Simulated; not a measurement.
# Ba2IBrF2: a tetragonal deformation path

Aim: for Ba2IBrF2, look for other minima along a tetragonal path.

Program: an electronic-structure code. Level of theory: DFT r2SCAN, scalar-relativistic, plane waves, PAW. These are calculated values, not measurements.

## (1) Starting point

The structure is tetragonal, space group P4mm (No. 99). The conventional cell has a = 4.571 Å, b = 4.571 Å, c = 7.983 Å, α = 90.00°, β = 90.00°, γ = 90.00°. Ba (site symmetry 4mm) has 4 F at 2.65 Å and 4 I at 3.59 Å as nearest neighbours. Ba (site symmetry 4mm) is surrounded by 4 F at 2.71 Å and 4 Br at 3.42 Å and 1 I at 3.64 Å. Around I (site symmetry 4mm) lie 5 Ba at 3.59 to 3.64 Å and 4 F at 3.69 Å. Around Br (site symmetry 4mm) lie 6 Ba at 3.42 to 4.07 Å and 4 F at 3.44 Å. Around F (site symmetry 2mm) lie 4 Ba at 2.65 to 2.71 Å.

Coordinates:

```cif
data_structure
_symmetry_space_group_name_H-M 'P4mm'
_symmetry_Int_Tables_number 99
_cell_length_a 4.5708
_cell_length_b 4.5708
_cell_length_c 7.9829
_cell_angle_alpha 90.000
_cell_angle_beta 90.000
_cell_angle_gamma 90.000
_cell_volume 166.78
loop_
_atom_site_label
_atom_site_type_symbol
_atom_site_symmetry_multiplicity
_atom_site_Wyckoff_symbol
_atom_site_fract_x
_atom_site_fract_y
_atom_site_fract_z
_atom_site_occupancy
Ba1 Ba 1 b 0.50000 0.50000 0.83651 1
Ba2 Ba 1 a 0.00000 0.00000 0.18588 1
I1 I 1 a 0.00000 0.00000 0.64211 1
Br1 Br 1 b 0.50000 0.50000 0.32675 1
F1 F 2 c 0.50000 0.00000 0.00437 1
```

It goes back to an entry of the Materials Project, which need not be the stable form.

It is the result of an earlier relaxation at this level (volume 27.80 Å³/atom; gap on the mesh: 4.90 eV).

## (2) The reference: the undisturbed cell on the scan's mesh

input.yaml reads:

```yaml
crystal:
  lattice:
    - [4.5708083944, 0.0, 0.0]
    - [0.0, 4.5708083944, 0.0]
    - [0.0, 0.0, 7.9828759632]
  atoms:
    - { symbol: Ba, position: [0.5, 0.5, 0.8365121601] }
    - { symbol: Ba, position: [0.0, 0.0, 0.1858813201] }
    - { symbol: I, position: [0.0, 0.0, 0.642111264] }
    - { symbol: Br, position: [0.5, 0.5, 0.3267457692] }
    - { symbol: F, position: [0.5, 0.0, 0.0043747432] }
    - { symbol: F, position: [0.0, 0.5, 0.0043747432] }
basis:
  ecutwfc: 500
kpoints:
  mp_grid: { grid: [6, 6, 4] }
hamiltonian:
  xc: r2scan
scf:
  occupations: { method: gaussian, width: 0.05 }
output:
  forces: true
  stress: true
  eigenvalues: true
  write_density: true
  write_potential: true
  elf: true
  volumetric_format: npy
```

Run with:

```console
dft run input.yaml --threads 1 --pin off --max-ram 2560MiB --backend cpu --events-out ev --progress --plain --runs-dir out
```

The program printed:

```text
Warning: RAYON_NUM_THREADS=1 ignored (pool sized by the plan → 1); use --threads N
Engine: dft, x86_64-unknown-linux-gnu
Pseudopotentials: kind: paw
Pseudopotential: Ba, paw, valence charge 10, recommended cutoff 500 eV (meta_gga), Ba.paw
Pseudopotential: I, paw, valence charge 17, recommended cutoff 500 eV (meta_gga), I.paw
Pseudopotential: Br, paw, valence charge 7, recommended cutoff 500 eV (meta_gga), Br.paw
Pseudopotential: F, paw, valence charge 7, recommended cutoff 500 eV (meta_gga), F.paw
Functional definition: r2SCAN
  parameter k0 = 0.174
  parameter k1 = 0.065
  parameter a1 = 4.9479
  exchange = r2scan_x(k0 = k0, k1 = k1, a1 = a1)
  correlation = r2scan_c
Crystal: 6 atoms, lattice volume = 166.781 Å³
Basis set: ecut = 500 eV, 4273 PW (Γ), exchange–correlation on 144×144×240 points (64 copies of the dense FFT grid, shifted against one another)
Bands: 35, of which v1, the nominal top of the filled ones, is band 29 counted from 1 (28 counted from 0)
Symmetry: 8 space group operations
Space group: P4mm (ITA 99), of the structure as read, at distance tolerance 5.5e-5 Å
k-points: 30 of 144 (time reversal used)
Non-local potential: Ba, projectors of the file, l = 0: 3, l = 1: 2, l = 2: 2, l = 3: 2
Non-local potential: I, projectors of the file, l = 0: 2, l = 1: 2, l = 2: 2, l = 3: 2
Non-local potential: Br, projectors of the file, l = 0: 2, l = 1: 2, l = 2: 2
Non-local potential: F, projectors of the file, l = 0: 2, l = 1: 2, l = 2: 1
PAW form: soft (Blöchl's): semilocal exchange-correlation on the pseudo side does not see the compensation charge
PAW frozen core: Ba, regenerated for the run's functional (the file was generated under x = pbe(κ = 0.804, μ = 0.2195149727645171), c = pbe(β = 0.06672455060314922))
PAW frozen core: I, regenerated for the run's functional (the file was generated under x = pbe(κ = 0.804, μ = 0.2195149727645171), c = pbe(β = 0.06672455060314922))
PAW frozen core: Br, regenerated for the run's functional (the file was generated under x = pbe(κ = 0.804, μ = 0.2195149727645171), c = pbe(β = 0.06672455060314922))
PAW frozen core: F, regenerated for the run's functional (the file was generated under x = pbe(κ = 0.804, μ = 0.2195149727645171), c = pbe(β = 0.06672455060314922))
PAW one-centre angular grid: Ba, 302 points (default); XC on 160 Gauss nodes
PAW one-centre angular grid: I, 590 points (default); XC on 160 Gauss nodes
PAW one-centre angular grid: Br, 302 points (default); XC on 160 Gauss nodes
PAW one-centre angular grid: F, 302 points (default); XC on 160 Gauss nodes
Initial density: superposition of atomic densities (neutral atoms: chi_scale 0, normalization atom), corrected by the library's trained network
Initial wavefunctions: pseudopotential atomic-orbital guess
Functional: x = r2scan, c = r2scan; τ floored in thin density (d = 2e-4 eV/Å³)
SCF iter   1: F=—  HF=-23883.284862 eV  |F-HF|=—  |Δ(HF+E_count)|=         —  Δρ=6.32e-3  dr2=8.05e-2  dr2_τ=6.90e-2  ethr=1.77e-3  ⟨swp⟩=9.7  Hψ=5889  notcnv=0
preconditioner: auto → Resta (q_TF=auto, 2.288 Å⁻¹)  ε∞=3.1  [insulator: Δε(μ)=4.958 eV  Ē_g=12.446 eV  σ=0.050 eV  W_gap=1.00  n_scr=36 (ndim 8)  ℏωp=18.2 eV  f_vac=0.009  D(μ)=0.00/eV (n_scr^D=0)  ε∞_Penn≈3.1]
SCF iter   2: F=—  HF=-23883.396318 eV  |F-HF|=—  |Δ(HF+E_count)|=   1.11e-1  Δρ=2.86e-3  dr2=8.19e-3  dr2_τ=1.67e-3  ethr=1.39e-4  ⟨swp⟩=3.0  Hψ=2165  notcnv=0  defer=49
SCF iter   3: F=—  HF=-23883.394700 eV  |F-HF|=—  |Δ(HF+E_count)|=   1.62e-3  Δρ=9.85e-4  dr2=1.83e-3  dr2_τ=1.94e-4  ethr=1.41e-5  ⟨swp⟩=2.0  Hψ=1838  notcnv=0  defer=49
SCF iter   4: F=—  HF=-23883.394363 eV  |F-HF|=—  |Δ(HF+E_count)|=   3.37e-4  Δρ=2.86e-4  dr2=9.10e-5  dr2_τ=1.07e-5  ethr=3.15e-6  ⟨swp⟩=2.1  Hψ=1494  notcnv=0  defer=49
SCF iter   5: F=—  HF=-23883.394417 eV  |F-HF|=—  |Δ(HF+E_count)|=   5.43e-5  Δρ=6.64e-5  dr2=7.28e-6  dr2_τ=6.95e-7  ethr=1.57e-7  ⟨swp⟩=2.0  Hψ=1721  notcnv=0  defer=49
SCF iter   6: F=—  HF=-23883.394418 eV  |F-HF|=—  |Δ(HF+E_count)|=   8.26e-7  Δρ=1.44e-5  dr2=3.22e-7  dr2_τ=2.52e-8  ethr=1.26e-8  ⟨swp⟩=2.0  Hψ=1873  notcnv=0  defer=49
SCF iter   7: F=-23883.394418 eV  HF=-23883.394418 eV  |F-HF|=1.45e-8  |Δ(HF+E_count)|=   2.19e-7  Δρ=3.74e-6  dr2=2.42e-8  dr2_τ=2.11e-9  ethr=1.72e-10  ⟨swp⟩=17.6  Hψ=9712  notcnv=0
SCF 1 converged in 7 iterations: F = -23883.394418 eV  dr2 = 2.42e-8
SCF converged after 7 iterations
Free energy (F): -23883.394418 eV
Harris-Foulkes:  -23883.394418 eV  (|F-HF|=1.45e-8)
Internal energy: -23883.394418 eV  (E = F + TS)
E sigma→0 (E₀):  -23883.394418 eV
Fermi energy:    7.469256 eV
--- Per-component energies (eV) ---
  E_band       = -571.887446
  E_kinetic    = 1078.480105
  E_local      = -4316.890100  (includes V_loc(G=0)·N_el)
  E_nonlocal   = 236.357581
  E_hartree    = 1909.875036
  E_xc         = -848.285650
  E_vxc        = -786.734036  (∫ρ·V_xc dr)
  E_paw        = -18018.372633  (= ΣΔE_a)
  E_vpaw       = -648.380551  (= ΣTr[D̂ρ^β])
  E_aug_tail   = 0.002010  (compensation charges beyond the density's cutoff)
  E_vtau       = 45.526346  (kinetic-family band-sum trace: ∫τ·v_τ [+ j·A + Jᵃ·Aᵃ] dr)
  E_ewald      = -3924.553675
  E_core_change = -0.007092  (= ΣΔE_core)
  E_smearing   = -0.000000  (= −TS)
  E_closure    = -0.000000  (closes the sum)
  Σ components = -23883.394418   (vs F -23883.394418, Δ=0.00e0)
--- Forces (eV/Å), atoms counted from 1 ---
  atom   1  Ba    -0.00000000     0.00000000    -0.00339806
  atom   2  Ba     0.00000000     0.00000000     0.00184852
  atom   3  I     -0.00000000     0.00000000     0.00115967
  atom   4  Br     0.00000000     0.00000000    -0.00381689
  atom   5  F     -0.00000000     0.00000000     0.00207587
  atom   6  F      0.00000000     0.00000000     0.00207587
  max |Σ_I F_I| component: 5.50e-5 eV/Å
--- Stress (GPa, compression-positive) ---
        0.013043       0.000000       0.000000
        0.000000       0.013043       0.000000
        0.000000       0.000000       0.006850
  P = ⅓ Tr σ = 0.0110 GPa (0.110 kbar)
--- Band table (eV; the first three rows and the last of 30) ---
  k-point 0: bands = ["-38.6768", "-38.6762", "-38.6752", "-38.6752", "-38.6722", "-21.3513", "-21.1579", "-17.8037", "-17.7476", "-8.2541", "-6.3670", "-6.1587", "-6.1587", "-5.8984", "-5.8912", "-5.8912", "-5.4123", "1.4282", "1.5091", "1.5755", "1.5755", "1.9904", "1.9904", "3.6148", "4.1361", "4.1361", "4.8554", "5.0203", "5.0203", "9.9178", "10.6409", "10.7173", "11.2336", "11.4605", "12.2142"]
  k-point 1: bands = ["-38.6768", "-38.6762", "-38.6752", "-38.6752", "-38.6722", "-21.3510", "-21.1583", "-17.8037", "-17.7475", "-8.2588", "-6.3641", "-6.1568", "-6.1568", "-5.9049", "-5.8933", "-5.8933", "-5.3937", "1.3999", "1.5087", "1.5779", "1.5779", "1.9835", "1.9835", "3.6885", "4.1588", "4.1588", "4.6645", "5.0035", "5.0035", "10.0583", "10.9684", "10.9832", "11.2348", "11.4951", "12.2713"]
  k-point 2: bands = ["-38.6768", "-38.6762", "-38.6752", "-38.6752", "-38.6722", "-21.3506", "-21.1587", "-17.8037", "-17.7475", "-8.2636", "-6.3616", "-6.1549", "-6.1549", "-5.9104", "-5.8954", "-5.8954", "-5.3759", "1.3717", "1.5082", "1.5803", "1.5803", "1.9766", "1.9766", "3.8003", "4.1825", "4.1825", "4.4435", "4.9856", "4.9856", "10.3461", "10.5973", "11.4780", "11.5352", "11.9437", "12.2492"]
  k-point 29: bands = ["-38.6767", "-38.6763", "-38.6752", "-38.6752", "-38.6719", "-21.1852", "-21.1367", "-17.9256", "-17.9256", "-8.1634", "-6.2899", "-6.1225", "-6.1225", "-6.1007", "-5.8786", "-5.8786", "-5.6058", "1.3787", "1.5029", "1.8593", "1.9474", "2.0606", "2.0606", "3.4007", "3.4007", "4.1605", "4.3586", "4.4046", "4.4046", "11.7713", "11.7713", "12.0235", "12.2387", "12.2607", "12.8663"]
```

Run time: 28 s. Hardware: 1 thread of Intel Xeon Platinum 8488C (Sapphire Rapids), shared host; peak memory 0.79 GiB.

Density in a lattice plane of the grid's cell (edges 4.57 and 7.98 Å, at 0.000 of the third edge), which holds Ba and I and F.

Values in e/Å³, 12 rows by 6 columns:
```
 0.03  0.03  0.23  1.26  0.23  0.03
 0.16  0.10  0.05  0.06  0.05  0.10
 0.94  0.47  0.09  0.03  0.09  0.47
16.52  1.41  0.16  0.03  0.16  1.41
 8.15  0.93  0.12  0.02  0.12  0.93
 0.49  0.24  0.05  0.01  0.05  0.24
 0.10  0.06  0.02  0.01  0.02  0.06
 0.43  0.16  0.03  0.02  0.03  0.16
 1.20  0.98  0.07  0.02  0.07  0.98
 0.33  1.25  0.11  0.07  0.11  1.25
 1.20  0.51  0.32  1.87  0.32  0.51
 0.10  0.06  0.93 13.23  0.93  0.06
```
Columns run along the first of these edges and rows up along the second, over one cell in 6 and 12 even steps from the bottom left corner. Atoms in the plane (fractional): Ba at (0.00, 0.19), I at (0.00, 0.64), F at (0.50, 0.00).

ELF in the same plane.

Values, 12 rows by 6 columns:
```
0.05 0.02 0.46 0.78 0.46 0.02
0.71 0.50 0.04 0.09 0.04 0.50
0.62 0.73 0.50 0.02 0.50 0.73
0.31 0.59 0.72 0.04 0.72 0.59
0.31 0.64 0.66 0.03 0.66 0.64
0.75 0.79 0.28 0.01 0.28 0.79
0.21 0.13 0.02 0.01 0.02 0.13
0.72 0.41 0.02 0.02 0.02 0.41
0.47 0.89 0.11 0.01 0.11 0.89
0.03 0.85 0.10 0.14 0.10 0.85
0.88 0.72 0.35 0.80 0.35 0.72
0.33 0.04 0.74 0.45 0.74 0.04
```
Columns run along the first of these edges and rows up along the second, over one cell in 6 and 12 even steps from the bottom left corner. Atoms in the plane (fractional): Ba at (0.00, 0.19), I at (0.00, 0.64), F at (0.50, 0.00).

Both are smooth fields of the valence electrons: close to the nuclei they are not physical.

Maxima of ELF outside the ion cores: 0.89 in the shell around Br, 0.8 Å from Br; 0.82 beside I, off the lines to its neighbours, 1.3 Å from I; 0.82 in the shell around F, 0.6 Å from F.

Reference values: F = -23883.3944 eV; pressure 0.01 GPa; largest force 0.004 eV/Å; gap on the mesh 4.90 eV.

## (3) The scan: a tetragonal deformation path

At fixed volume and fractional coordinates, lengths along (0.000, 0.000, 1.000) are scaled against those across it; ρ is that ratio over its starting value.

## (4) ρ = 0.850

input.yaml, as its differences from that of step 2:

```diff
@@ -2,5 +2,5 @@
   lattice:
-    - [4.5708083944, 0.0, 0.0]
-    - [0.0, 4.5708083944, 0.0]
-    - [0.0, 0.0, 7.9828759632]
+    - [4.8252524628, 0.0, 0.0]
+    - [0.0, 4.8252524628, 0.0]
+    - [0.0, 0.0, 7.1631712142]
   atoms:
@@ -24,5 +24 @@
   eigenvalues: true
-  write_density: true
-  write_potential: true
-  elf: true
-  volumetric_format: npy
```

Run with:

```console
dft run input.yaml --threads 1 --pin off --max-ram 2560MiB --backend cpu --events-out ev --progress --plain --runs-dir out
```

The program printed, shortened:

```text
Warning: RAYON_NUM_THREADS=1 ignored (pool sized by the plan → 1); use --threads N
[...]
[... 6 set-up lines as earlier in the session ...]
[...]
Crystal: 6 atoms, lattice volume = 166.781 Å³
Basis set: ecut = 500 eV, 4243 PW (Γ), exchange–correlation on 144×144×216 points (64 copies of the dense FFT grid, shifted against one another)
Bands: 35, of which v1, the nominal top of the filled ones, is band 29 counted from 1 (28 counted from 0)
[... 1 set-up line as earlier in the session ...]
[...]
SCF iter   7: F=-23883.198695 eV  HF=-23883.198695 eV  |F-HF|=1.96e-8  |Δ(HF+E_count)|=   1.06e-7  Δρ=3.80e-6  dr2=2.37e-8  dr2_τ=2.36e-9  ethr=1.72e-10  ⟨swp⟩=11.2  Hψ=5324  notcnv=0
[...]
SCF converged after 7 iterations
Free energy (F): -23883.198695 eV
[...]
E sigma→0 (E₀):  -23883.198695 eV
Fermi energy:    7.496573 eV
[...]
--- Forces (eV/Å), atoms counted from 1 ---
  atom   1  Ba    -0.00000000     0.00000000    -0.01447361
  atom   2  Ba     0.00000000     0.00000000    -0.63078277
  atom   3  I     -0.00000000     0.00000000     0.57244104
  atom   4  Br     0.00000000     0.00000000     0.14351528
  atom   5  F      0.00000000     0.00000000    -0.03540404
  atom   6  F     -0.00000000     0.00000000    -0.03540404
[...]
--- Stress (GPa, compression-positive) ---
       -1.765037       0.000000       0.000000
        0.000000      -1.765037       0.000000
        0.000000       0.000000       2.213380
  P = ⅓ Tr σ = -0.4389 GPa (-4.389 kbar)
--- Band table (eV; the first three rows and the last of 30) ---
[...]
```

Run time: 25 s. Hardware: 1 thread of Intel Xeon Platinum 8488C (Sapphire Rapids), shared host; peak memory 0.78 GiB.

## (5) ρ = 1.200

input.yaml, as its differences from that of step 4:

```diff
@@ -2,5 +2,5 @@
   lattice:
-    - [4.8252524628, 0.0, 0.0]
-    - [0.0, 4.8252524628, 0.0]
-    - [0.0, 0.0, 7.1631712142]
+    - [4.3012953802, 0.0, 0.0]
+    - [0.0, 4.3012953802, 0.0]
+    - [0.0, 0.0, 9.0146086746]
   atoms:
```

Run with:

```console
dft run input.yaml --threads 1 --pin off --max-ram 2560MiB --backend cpu --events-out ev --progress --plain --runs-dir out
```

The program printed, shortened:

```text
Warning: RAYON_NUM_THREADS=1 ignored (pool sized by the plan → 1); use --threads N
[...]
[... 6 set-up lines as earlier in the session ...]
[...]
Crystal: 6 atoms, lattice volume = 166.781 Å³
Basis set: ecut = 500 eV, 4217 PW (Γ), exchange–correlation on 128×128×288 points (64 copies of the dense FFT grid, shifted against one another)
Bands: 35, of which v1, the nominal top of the filled ones, is band 29 counted from 1 (28 counted from 0)
[... 1 set-up line as earlier in the session ...]
[...]
SCF iter   7: F=-23883.196717 eV  HF=-23883.196717 eV  |F-HF|=1.67e-8  |Δ(HF+E_count)|=   3.37e-7  Δρ=3.95e-6  dr2=2.75e-8  dr2_τ=2.50e-9  ethr=1.72e-10  ⟨swp⟩=11.3  Hψ=5485  notcnv=0
[...]
SCF converged after 7 iterations
Free energy (F): -23883.196717 eV
[...]
E sigma→0 (E₀):  -23883.196717 eV
Fermi energy:    7.374006 eV
[...]
--- Forces (eV/Å), atoms counted from 1 ---
  atom   1  Ba    -0.00000000     0.00000000     0.25281262
  atom   2  Ba     0.00000000     0.00000000    -0.33058233
  atom   3  I     -0.00000000     0.00000000    -0.13140044
  atom   4  Br    -0.00000000     0.00000000     0.01777311
  atom   5  F     -0.00000000     0.00000000     0.09569600
  atom   6  F      0.00000000     0.00000000     0.09569600
[...]
--- Stress (GPa, compression-positive) ---
        2.418868       0.000000       0.000000
        0.000000       2.418868       0.000000
        0.000000       0.000000      -0.825459
  P = ⅓ Tr σ = 1.3374 GPa (13.374 kbar)
--- Band table (eV; the first three rows and the last of 30) ---
[...]
```

It took 27 s on 1 thread of Intel Xeon Platinum 8488C (Sapphire Rapids), shared host; peak memory 0.79 GiB.

## (6) Point ρ = 0.920

input.yaml, as its differences from that of step 5:

```diff
@@ -2,5 +2,5 @@
   lattice:
-    - [4.3012953802, 0.0, 0.0]
-    - [0.0, 4.3012953802, 0.0]
-    - [0.0, 0.0, 9.0146086746]
+    - [4.6996307907, 0.0, 0.0]
+    - [0.0, 4.6996307907, 0.0]
+    - [0.0, 0.0, 7.5512340757]
   atoms:
```

Run with:

```console
dft run input.yaml --threads 1 --pin off --max-ram 2560MiB --backend cpu --events-out ev --progress --plain --runs-dir out
```

The program printed, shortened:

```text
[...]
SCF converged after 7 iterations
Free energy (F): -23883.349042 eV
[...]
E sigma→0 (E₀):  -23883.349042 eV
Fermi energy:    7.494430 eV
[...]
--- Forces (eV/Å), atoms counted from 1 ---
  atom   1  Ba    -0.00000000     0.00000000    -0.02353762
  atom   2  Ba     0.00000000     0.00000000    -0.19559429
  atom   3  I     -0.00000000     0.00000000     0.21118567
  atom   4  Br     0.00000000     0.00000000     0.05365625
  atom   5  F      0.00000000     0.00000000    -0.02284017
  atom   6  F     -0.00000000     0.00000000    -0.02284017
[...]
--- Stress (GPa, compression-positive) ---
       -0.947992       0.000000       0.000000
        0.000000      -0.947992       0.000000
        0.000000       0.000000       0.712948
  P = ⅓ Tr σ = -0.3943 GPa (-3.943 kbar)
--- Band table (eV; the first three rows and the last of 30) ---
[...]
```

Run time: 28 s. Hardware: 1 thread of Intel Xeon Platinum 8488C (Sapphire Rapids), shared host; peak memory 0.81 GiB.

## (7) Variant: mp_grid.shift [0.5, 0.5, 0.5], accuracy low, ecutwfc left out

input.yaml, as its differences from that of step 6:

```diff
@@ -12,6 +12,4 @@
     - { symbol: F, position: [0.0, 0.5, 0.0043747432] }
-basis:
-  ecutwfc: 500
 kpoints:
-  mp_grid: { grid: [6, 6, 4] }
+  mp_grid: { grid: [6, 6, 4], shift: [0.5, 0.5, 0.5] }
 hamiltonian:
@@ -22,3 +20,4 @@
   forces: true
+  eigenvalues: true
   stress: true
-  eigenvalues: true
+accuracy: low
```

Run with:

```console
dft run input.yaml --threads 1 --pin off --max-ram 2560MiB --backend cpu --events-out ev --progress --plain --runs-dir out
```

The program printed, shortened:

```text
settings of this run that can trade accuracy for cost: accuracy: low. Do not mix this run's numbers with those of runs without the same settings; the input reference describes each key
Warning: RAYON_NUM_THREADS=1 ignored (pool sized by the plan → 1); use --threads N
[...]
[... 6 set-up lines as earlier in the session ...]
[...]
Crystal: 6 atoms, lattice volume = 166.781 Å³
Basis set: ecut = 500 eV, 4235 PW (Γ), exchange–correlation on 108×108×180 points (27 copies of the dense FFT grid, shifted against one another)
[...]
SCF converged after 7 iterations
Free energy (F): -23883.349067 eV
[...]
E sigma→0 (E₀):  -23883.349067 eV
Fermi energy:    7.608768 eV
[...]
--- Forces (eV/Å), atoms counted from 1 ---
  atom   1  Ba    -0.00000000     0.00000000    -0.02326617
  atom   2  Ba     0.00000000     0.00000000    -0.19560185
  atom   3  I     -0.00000000     0.00000000     0.21117126
  atom   4  Br     0.00000000     0.00000000     0.05385856
  atom   5  F      0.00000000     0.00000000    -0.02284614
  atom   6  F      0.00000000     0.00000000    -0.02284614
[...]
--- Stress (GPa, compression-positive) ---
       -0.947981       0.000000       0.000000
        0.000000      -0.947981       0.000000
        0.000000       0.000000       0.712776
  P = ⅓ Tr σ = -0.3944 GPa (-3.944 kbar)
--- Band table (eV; the first three rows and the last of 12) ---
[...]
settings of this run that can trade accuracy for cost: accuracy: low. Do not mix this run's numbers with those of runs without the same settings; the input reference describes each key
```

Run time: 11 s. Hardware: 1 thread of Intel Xeon Platinum 8488C (Sapphire Rapids), shared host; peak memory 0.58 GiB.

```csv
run,ending,energy change,pressure (GPa),gap (eV),force (eV/Å),cycles,time
step 6,converged,0,-0.4,5.02,0.21,7,28 s
variant,converged,0.0 meV/atom,-0.4,5.33,0.21,7,11 s
```

Changing the k-point mesh and accuracy level moves the energy by 0.0 meV/atom, and the gap on the mesh goes from 5.02 to 5.33 eV. A gap read on a mesh depends on which points the mesh holds, and a coarse mesh shifts the density too. Cost: 11 s against 28 s.

## (8) At ρ = 1.100

input.yaml, as its differences from that of step 6:

```diff
@@ -2,5 +2,5 @@
   lattice:
-    - [4.6996307907, 0.0, 0.0]
-    - [0.0, 4.6996307907, 0.0]
-    - [0.0, 0.0, 7.5512340757]
+    - [4.4278760445, 0.0, 0.0]
+    - [0.0, 4.4278760445, 0.0]
+    - [0.0, 0.0, 8.5065704822]
   atoms:
```

Run with:

```console
dft run input.yaml --threads 1 --pin off --max-ram 2560MiB --backend cpu --events-out ev --progress --plain --runs-dir out
```

The program printed, shortened:

```text
[...]
SCF converged after 7 iterations
Free energy (F): -23883.341127 eV
[...]
E sigma→0 (E₀):  -23883.341127 eV
Fermi energy:    7.423470 eV
[...]
--- Forces (eV/Å), atoms counted from 1 ---
  atom   1  Ba    -0.00000000     0.00000000     0.08697372
  atom   2  Ba     0.00000000     0.00000000    -0.05463144
  atom   3  I      0.00000000     0.00000000    -0.10513881
  atom   4  Br     0.00000000     0.00000000    -0.01951194
  atom   5  F     -0.00000000     0.00000000     0.04611581
  atom   6  F      0.00000000     0.00000000     0.04611581
[...]
--- Stress (GPa, compression-positive) ---
        1.223682       0.000000       0.000000
        0.000000       1.223682       0.000000
        0.000000       0.000000      -0.377040
  P = ⅓ Tr σ = 0.6901 GPa (6.901 kbar)
--- Band table (eV; the first three rows and the last of 30) ---
[...]
```

It took 25 s on 1 thread of Intel Xeon Platinum 8488C (Sapphire Rapids), shared host; peak memory 0.83 GiB.

(Part 1 of 2 ends here.)
